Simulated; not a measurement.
# Al2Ru: a line through a two-coordinate scan, part 2 of 2

One line of a two-coordinate grid on Al₂Ru (Fddd, No. 70; 6 atoms in the cell): stretch along a over the lengths across it is varied, at volume per atom = 14.267 Å³.

DFT PBE, scalar-relativistic, plane waves, PAW.

**9. Grid point (14.267 Å³, 1.049)**

input.yaml

```yaml
crystal:
  lattice:
    - [0.0, 3.9828056842, 4.370014163]
    - [2.4591326342, 0.0, 4.370014163]
    - [2.4591326342, 3.9828056842, 0.0]
  atoms:
    - { symbol: Al, position: [0.0790113813, 0.4209886187, 0.0790113813] }
    - { symbol: Al, position: [0.4209886187, 0.0790113813, 0.4209886187] }
    - { symbol: Al, position: [0.1709886187, 0.8290113813, 0.1709886187] }
    - { symbol: Al, position: [0.8290113813, 0.1709886187, 0.8290113813] }
    - { symbol: Ru, position: [0.75, 0.75, 0.75] }
    - { symbol: Ru, position: [0.5, 0.5, 0.5] }
basis:
  ecutwfc: 420
kpoints:
  mp_grid: { grid: [10, 10, 10] }
hamiltonian:
  xc: pbe
  pseudopotentials: { kind: paw, paw: { folder: soft_1 } }
scf:
  occupations: { method: gaussian, width: 0.03 }
output:
  forces: true
  stress: true
  eigenvalues: true
  write_density: true
  write_potential: true
  elf: true
  volumetric_format: npy
```

The run is started by

```sh
dft run input.yaml --threads 4 --pin off --max-ram 8192MiB --backend cpu --events-out ev --progress --plain --runs-dir out
```

The program printed, cut to the lines that bear on the results:

```text
[...]
SCF converged after 7 iterations
Free energy (F): -13911.526473 eV
[...]
E sigma→0 (E₀):  -13911.526473 eV
Fermi energy:    13.429550 eV
[...]
--- Forces (eV/Å), atoms counted from 1 ---
  atom   1  Al     0.00000000    -0.21309107     0.00000000
  atom   2  Al     0.00000000     0.21309107     0.00000000
  atom   3  Al     0.00000000     0.21309107     0.00000000
  atom   4  Al     0.00000000    -0.21309107     0.00000000
  atom   5  Ru     0.00000000     0.00000000     0.00000000
  atom   6  Ru    -0.00000000     0.00000000     0.00000000
[...]
--- Stress (GPa, compression-positive) ---
      -10.448511       0.000000       0.000000
        0.000000       2.011119       0.000000
        0.000000       0.000000       1.191785
  P = ⅓ Tr σ = -2.4152 GPa (-24.152 kbar)
--- Band table (eV; the first three rows and the last of 171) ---
[...]
```

It took 6.8 s on 4 threads of Intel Xeon Platinum 8259CL at 2.50GHz (Skylake/Cascade Lake), shared host; peak memory 0.67 GiB.

Axes a, b and c in the maps are those of this run's conventional cell (a, b, c = 4.918, 7.966, 8.740 Å).

Density in a lattice plane of the grid's cell (edges 7.97 and 8.74 Å, at 0.000 of the third edge), which holds Al and Ru.

Ten even steps from ' ' (0.05 e/Å³) to '@' (12.33 e/Å³):
```
                  ..==**==..                
                      ..                    
                                            
                                            
                                            
                                            
                                            
..                                          
**==..                                  ..==
@@##::                                  ::##
**==..                                  ..==
..                                          
                                            
                                            
                                            
                                            
                                            
                      ..                    
                  ..==**==..                
                  ::##@@##::                
```
Columns run along the first of these edges and rows up along the second, over one cell in 22 and 20 even steps from the bottom left corner. Atoms in the plane (fractional): Al at (0.17, 0.00), Al at (0.67, 0.50), Al at (0.33, 0.50), Al at (0.83, 0.00), Ru at (0.00, 0.50), Ru at (0.50, 0.00).

ELF in the same plane.

Values, 12 rows by 10 columns:
```
0.33 0.42 0.41 0.49 0.22 0.53 0.22 0.49 0.41 0.42
0.27 0.56 0.54 0.30 0.44 0.41 0.44 0.30 0.54 0.56
0.49 0.54 0.32 0.32 0.54 0.49 0.54 0.32 0.32 0.54
0.41 0.44 0.30 0.54 0.56 0.27 0.56 0.54 0.30 0.44
0.53 0.22 0.49 0.41 0.42 0.33 0.42 0.41 0.49 0.22
0.45 0.52 0.57 0.13 0.07 0.51 0.07 0.14 0.57 0.52
0.53 0.22 0.49 0.41 0.42 0.33 0.42 0.41 0.49 0.22
0.41 0.44 0.30 0.54 0.56 0.27 0.56 0.54 0.30 0.44
0.49 0.54 0.32 0.32 0.54 0.49 0.54 0.32 0.32 0.54
0.27 0.56 0.54 0.30 0.44 0.41 0.44 0.30 0.54 0.56
0.33 0.42 0.41 0.49 0.22 0.53 0.22 0.49 0.41 0.42
0.51 0.07 0.14 0.57 0.52 0.45 0.52 0.57 0.13 0.07
```
Columns run along the first of these edges and rows up along the second, over one cell in 10 and 12 even steps from the bottom left corner. Atoms in the plane (fractional): Al at (0.17, 0.00), Al at (0.67, 0.50), Al at (0.33, 0.50), Al at (0.83, 0.00), Ru at (0.00, 0.50), Ru at (0.50, 0.00).

Both are smooth fields of the valence electrons: close to the nuclei they are not physical.

Maxima of ELF outside the ion cores: 0.69 beside Al, off the lines to its neighbours, 1.2 Å from Al; 0.68 on the Al–Al line, 1.2 Å from Al; 0.57 on the Al–Ru line, 1.0 Å from Al.

Energy on the map's scale: 19 meV/atom.

**10. Changed: starting moments, spin_polarized true, ecutwfc left out**

input.yaml

```yaml
crystal:
  lattice:
    - [0.0, 3.9828056842, 4.370014163]
    - [2.4591326342, 0.0, 4.370014163]
    - [2.4591326342, 3.9828056842, 0.0]
  atoms:
    - { symbol: Al, position: [0.0790113813, 0.4209886187, 0.0790113813], spin: 0.2 }
    - { symbol: Al, position: [0.4209886187, 0.0790113813, 0.4209886187], spin: 0.2 }
    - { symbol: Al, position: [0.1709886187, 0.8290113813, 0.1709886187], spin: 0.2 }
    - { symbol: Al, position: [0.8290113813, 0.1709886187, 0.8290113813], spin: 0.2 }
    - { symbol: Ru, position: [0.75, 0.75, 0.75], spin: 0.2 }
    - { symbol: Ru, position: [0.5, 0.5, 0.5], spin: 0.2 }
kpoints:
  mp_grid: { grid: [10, 10, 10] }
hamiltonian:
  xc: pbe
  pseudopotentials: { kind: paw, paw: { folder: soft_1 } }
scf:
  occupations: { method: gaussian, width: 0.03 }
output:
  forces: true
  eigenvalues: true
  stress: true
magnetization:
  spin_polarized: true
```

The run is started by

```sh
dft run input.yaml --threads 4 --pin off --max-ram 8192MiB --backend cpu --events-out ev --progress --plain --runs-dir out
```

The program printed, cut to the lines that bear on the results:

```text
Warning: RAYON_NUM_THREADS=4 ignored (pool sized by the plan → 4); use --threads N
[...]
[... 4 set-up lines as earlier in the session ...]
[...]
Crystal: 6 atoms, lattice volume = 85.602 Å³
Basis set: ecut = 420 eV, 1663 PW (Γ), exchange–correlation on 80×72×64 points (8 copies of the dense FFT grid, shifted against one another)
Bands: 29, of which v1, the nominal top of the filled ones, is band 22 counted from 1 (21 counted from 0)
[... 2 set-up lines as earlier in the session ...]
Magnetic group: BNS 70.527 (UNI 625), of the structure as read, at distance tolerance 4.4e-5 Å
k-points: 171 of 1000
[...]
Starting moments: Σ|m| = 1.2 μB on 6 of 6 sites
[...]
WARN: the starting moments were not kept: the SCF closed with an absolute magnetisation of 3.0e-6 μB, where they sum to 1.2 μB in size (6 sites). That is at most 0.1 of that sum. Measured as dr2_m measures the in/out step, that magnetisation stands 6.5e-13 eV from none, at or under the [...]
Absolute magnetization: 0.0000 μB (∫|ρ↑−ρ↓|, with the PAW one-centre terms)
Spin contamination: 0.0000 ħ² per cell (⟨S²⟩ above its minimum at these occupations)
Per-site moments (μB) at R_I (Å): [(1.8463722417583724e-7, 1.0663105733159344), (1.8463722436914266e-7, 1.0663105733159344), (1.8463722429955265e-7, 1.0663105733159342), (1.8463722420935206e-7, 1.0663105733159344), (-5.565891225109844e-7, 1.0663105733159342), (-5.565891226491907e-7, [...]
Free energy (F): -13911.526473 eV
[...]
E sigma→0 (E₀):  -13911.526473 eV
Fermi energy:    13.429532 eV
[...]
--- Forces (eV/Å), atoms counted from 1 ---
  atom   1  Al     0.00000000    -0.21310963     0.00000000
  atom   2  Al     0.00000000     0.21310963     0.00000000
  atom   3  Al     0.00000000     0.21310963     0.00000000
  atom   4  Al     0.00000000    -0.21310963     0.00000000
  atom   5  Ru     0.00000000     0.00000000     0.00000000
  atom   6  Ru    -0.00000000     0.00000000     0.00000000
[...]
--- Stress (GPa, compression-positive) ---
      -10.448439       0.000000       0.000000
        0.000000       2.011035       0.000000
        0.000000       0.000000       1.191700
  P = ⅓ Tr σ = -2.4152 GPa (-24.152 kbar)
--- Band table (eV; the first three rows and the last of 342) ---
[...]
```

It took 16 s on 4 threads of Intel Xeon Platinum 8259CL at 2.50GHz (Skylake/Cascade Lake), shared host; peak memory 0.89 GiB.

```
    run     ending  energy change  pressure (GPa)  gap (eV)  force (eV/Å)  cycles   time
 step 9  converged              0            -2.4      0.30          0.21       7  6.8 s
variant  converged   0.0 meV/atom            -2.4      0.30          0.21      10   16 s
```

With the changed spin polarisation the energy stays within 0.5 meV/atom: no moment survives, so both runs end on the same non-magnetic state.

**11. Grid point (14.267 Å³, 1.075)**

Changes to input.yaml since step 9:

```diff
@@ -2,5 +2,5 @@
   lattice:
-    - [0.0, 3.9828056842, 4.370014163]
-    - [2.4591326342, 0.0, 4.370014163]
-    - [2.4591326342, 3.9828056842, 0.0]
+    - [0.0, 3.9509358976, 4.3350459948]
+    - [2.4989652834, 0.0, 4.3350459948]
+    - [2.4989652834, 3.9509358976, 0.0]
   atoms:
```

The run is started by

```sh
dft run input.yaml --threads 4 --pin off --max-ram 8192MiB --backend cpu --events-out ev --progress --plain --runs-dir out
```

The program printed, cut to the lines that bear on the results:

```text
[...]
SCF converged after 7 iterations
Free energy (F): -13911.398469 eV
[...]
E sigma→0 (E₀):  -13911.398469 eV
Fermi energy:    13.392158 eV
[...]
--- Forces (eV/Å), atoms counted from 1 ---
  atom   1  Al     0.00000000    -0.30882145     0.00000000
  atom   2  Al     0.00000000     0.30882145     0.00000000
  atom   3  Al     0.00000000     0.30882145     0.00000000
  atom   4  Al     0.00000000    -0.30882145     0.00000000
  atom   5  Ru     0.00000000     0.00000000     0.00000000
  atom   6  Ru    -0.00000000     0.00000000     0.00000000
[...]
--- Stress (GPa, compression-positive) ---
      -13.883263       0.000000       0.000000
        0.000000       4.477949       0.000000
        0.000000       0.000000       3.206570
  P = ⅓ Tr σ = -2.0662 GPa (-20.662 kbar)
--- Band table (eV; the first three rows and the last of 171) ---
[...]
```

Run time: 7.4 s. Hardware: 4 threads of Intel Xeon Platinum 8259CL at 2.50GHz (Skylake/Cascade Lake), shared host; peak memory 0.64 GiB.

On the map this point reads 41 meV/atom.

**12. Grid point (14.267 Å³, 1.101)**

Changes to input.yaml since step 11:

```diff
@@ -2,5 +2,5 @@
   lattice:
-    - [0.0, 3.9509358976, 4.3350459948]
-    - [2.4989652834, 0.0, 4.3350459948]
-    - [2.4989652834, 3.9509358976, 0.0]
+    - [0.0, 3.9192315735, 4.3002593754]
+    - [2.5395591898, 0.0, 4.3002593754]
+    - [2.5395591898, 3.9192315735, 0.0]
   atoms:
@@ -25,5 +25 @@
   eigenvalues: true
-  write_density: true
-  write_potential: true
-  elf: true
-  volumetric_format: npy
```

The run is started by

```sh
dft run input.yaml --threads 4 --pin off --max-ram 8192MiB --backend cpu --events-out ev --progress --plain --runs-dir out
```

The program printed, cut to the lines that bear on the results:

```text
[...]
SCF converged after 7 iterations
Free energy (F): -13911.222392 eV
[...]
E sigma→0 (E₀):  -13911.222392 eV
Fermi energy:    13.361457 eV
[...]
--- Forces (eV/Å), atoms counted from 1 ---
  atom   1  Al     0.00000000    -0.40179510    -0.00000000
  atom   2  Al     0.00000000     0.40179510    -0.00000000
  atom   3  Al     0.00000000     0.40179510     0.00000000
  atom   4  Al     0.00000000    -0.40179510     0.00000000
  atom   5  Ru     0.00000000    -0.00000000     0.00000000
  atom   6  Ru     0.00000000     0.00000000    -0.00000000
[...]
--- Stress (GPa, compression-positive) ---
      -16.974032      -0.000000       0.000000
       -0.000000       7.094987       0.000000
        0.000000       0.000000       5.207471
  P = ⅓ Tr σ = -1.5572 GPa (-15.572 kbar)
--- Band table (eV; the first three rows and the last of 171) ---
  k-point 0: bands = ["-58.9956", "-58.9822", "-29.1045", "-29.0354", "-29.0186", "-29.0140", "-28.9971", "-28.9678", "2.6769", "7.7508", "9.0153", "9.0968", "9.5090", "9.7158", "9.9389", "10.2402", "10.6072", "10.9990", "11.1914", "12.3653", "12.8117", "13.1517", "14.6514", "15.6699", [...]
[...]
```

Run time: 5.8 s. Hardware: 4 threads of Intel Xeon Platinum 8259CL at 2.50GHz (Skylake/Cascade Lake), shared host; peak memory 0.66 GiB.

On the map this point reads 70 meV/atom.

**13. Grid point (14.267 Å³, 1.128)**

Changes to input.yaml since step 12:

```diff
@@ -2,5 +2,5 @@
   lattice:
-    - [0.0, 3.9192315735, 4.3002593754]
-    - [2.5395591898, 0.0, 4.3002593754]
-    - [2.5395591898, 3.9192315735, 0.0]
+    - [0.0, 3.88783155, 4.2658066408]
+    - [2.5807462812, 0.0, 4.2658066408]
+    - [2.5807462812, 3.88783155, 0.0]
   atoms:
```

The run is started by

```sh
dft run input.yaml --threads 4 --pin off --max-ram 8192MiB --backend cpu --events-out ev --progress --plain --runs-dir out
```

The program printed, cut to the lines that bear on the results:

```text
[...]
SCF converged after 8 iterations
Free energy (F): -13911.001695 eV
[...]
E sigma→0 (E₀):  -13911.001695 eV
Fermi energy:    13.388247 eV
[...]
--- Forces (eV/Å), atoms counted from 1 ---
  atom   1  Al     0.00000000    -0.49049327     0.00000000
  atom   2  Al     0.00000000     0.49049327     0.00000000
  atom   3  Al     0.00000000     0.49049327     0.00000000
  atom   4  Al     0.00000000    -0.49049327     0.00000000
  atom   5  Ru     0.00000000     0.00000000     0.00000000
  atom   6  Ru     0.00000000     0.00000000     0.00000000
[...]
--- Stress (GPa, compression-positive) ---
      -19.670331       0.000000       0.000000
        0.000000       9.818205       0.000000
        0.000000       0.000000       7.164212
  P = ⅓ Tr σ = -0.8960 GPa (-8.960 kbar)
--- Band table (eV; the first three rows and the last of 171) ---
  k-point 0: bands = ["-58.9724", "-58.9582", "-29.0798", "-29.0161", "-28.9991", "-28.9909", "-28.9799", "-28.9460", "2.6715", "7.8248", "9.0140", "9.1200", "9.5115", "9.6688", "9.8971", "10.2255", "10.6766", "11.0923", "11.1025", "12.3839", "12.9584", "13.1088", "14.4084", "15.6815", [...]
[...]
```

Wall time 6.8 s (4 threads of Intel Xeon Platinum 8259CL at 2.50GHz (Skylake/Cascade Lake), shared host); peak memory 0.67 GiB.

That is 107 meV/atom from the zero.

**14. The line in numbers**

This closing draws on all 2 parts.

| stretch along a over the lengths across it, relative to the relaxed cell | step | energy (meV/atom) | slope (meV/atom per unit) | pressure (GPa) | band gap on the k-mesh (eV) | largest force on an atom (eV/Å) |
| --- | --- | --- | --- | --- | --- | --- |
| 0.886 | 3 | 110 | −1972 | −0.21 | 0.00 | 0.45 |
| 0.908 | 4 | 72 | −1577 | −1.02 | 0.00 | 0.37 |
| 0.930 | 5 | 41 | −1168 | −1.67 | 0.00 | 0.28 |
| 0.953 | 6 | 19 | −760 | −2.15 | 0.00 | 0.18 |
| 0.976 | 7 | 6 | −368 | −2.47 | 0.00 | 0.08 |
| 1.000 | – | 1.9 | 4 | −2.62 | 0.08 | 0.02 |
| 1.024 | 8 | 6 | 356 | −2.60 | 0.20 | 0.12 |
| 1.049 | 9 | 19 | 682 | −2.42 | 0.30 | 0.21 |
| 1.075 | 11 | 41 | 979 | −2.07 | 0.37 | 0.31 |
| 1.101 | 12 | 70 | 1247 | −1.56 | 0.42 | 0.40 |
| 1.128 | 13 | 107 | 1482 | −0.90 | 0.36 | 0.49 |

Energies count from the relaxed crystal. Rows without a step come from runs not printed here or follow by symmetry. Slopes come from the forces (and the stress, where the cell changes), not from differences of energies.

```
                                                                                       run       outcome
step 10, run with starting moments, spin_polarized true, ecutwfc left out (against step 9)  0.0 meV/atom
```

What this shows: Along the line the energy is lowest at 1.000, 1.9 meV/atom from the zero. Energies and slopes round the minimum, fitted together, put the minimum at 0.9997, with a curvature of about 15000 meV/atom per (unit)². The highest point computed, at 0.886, lies 108 meV/atom above the lowest. The gap on the mesh reads zero on part of the line; semilocal functionals close small gaps early. This is one cut through a surface in two coordinates; the map's lowest point lies off it. The gap on the mesh closes on part of the grid.
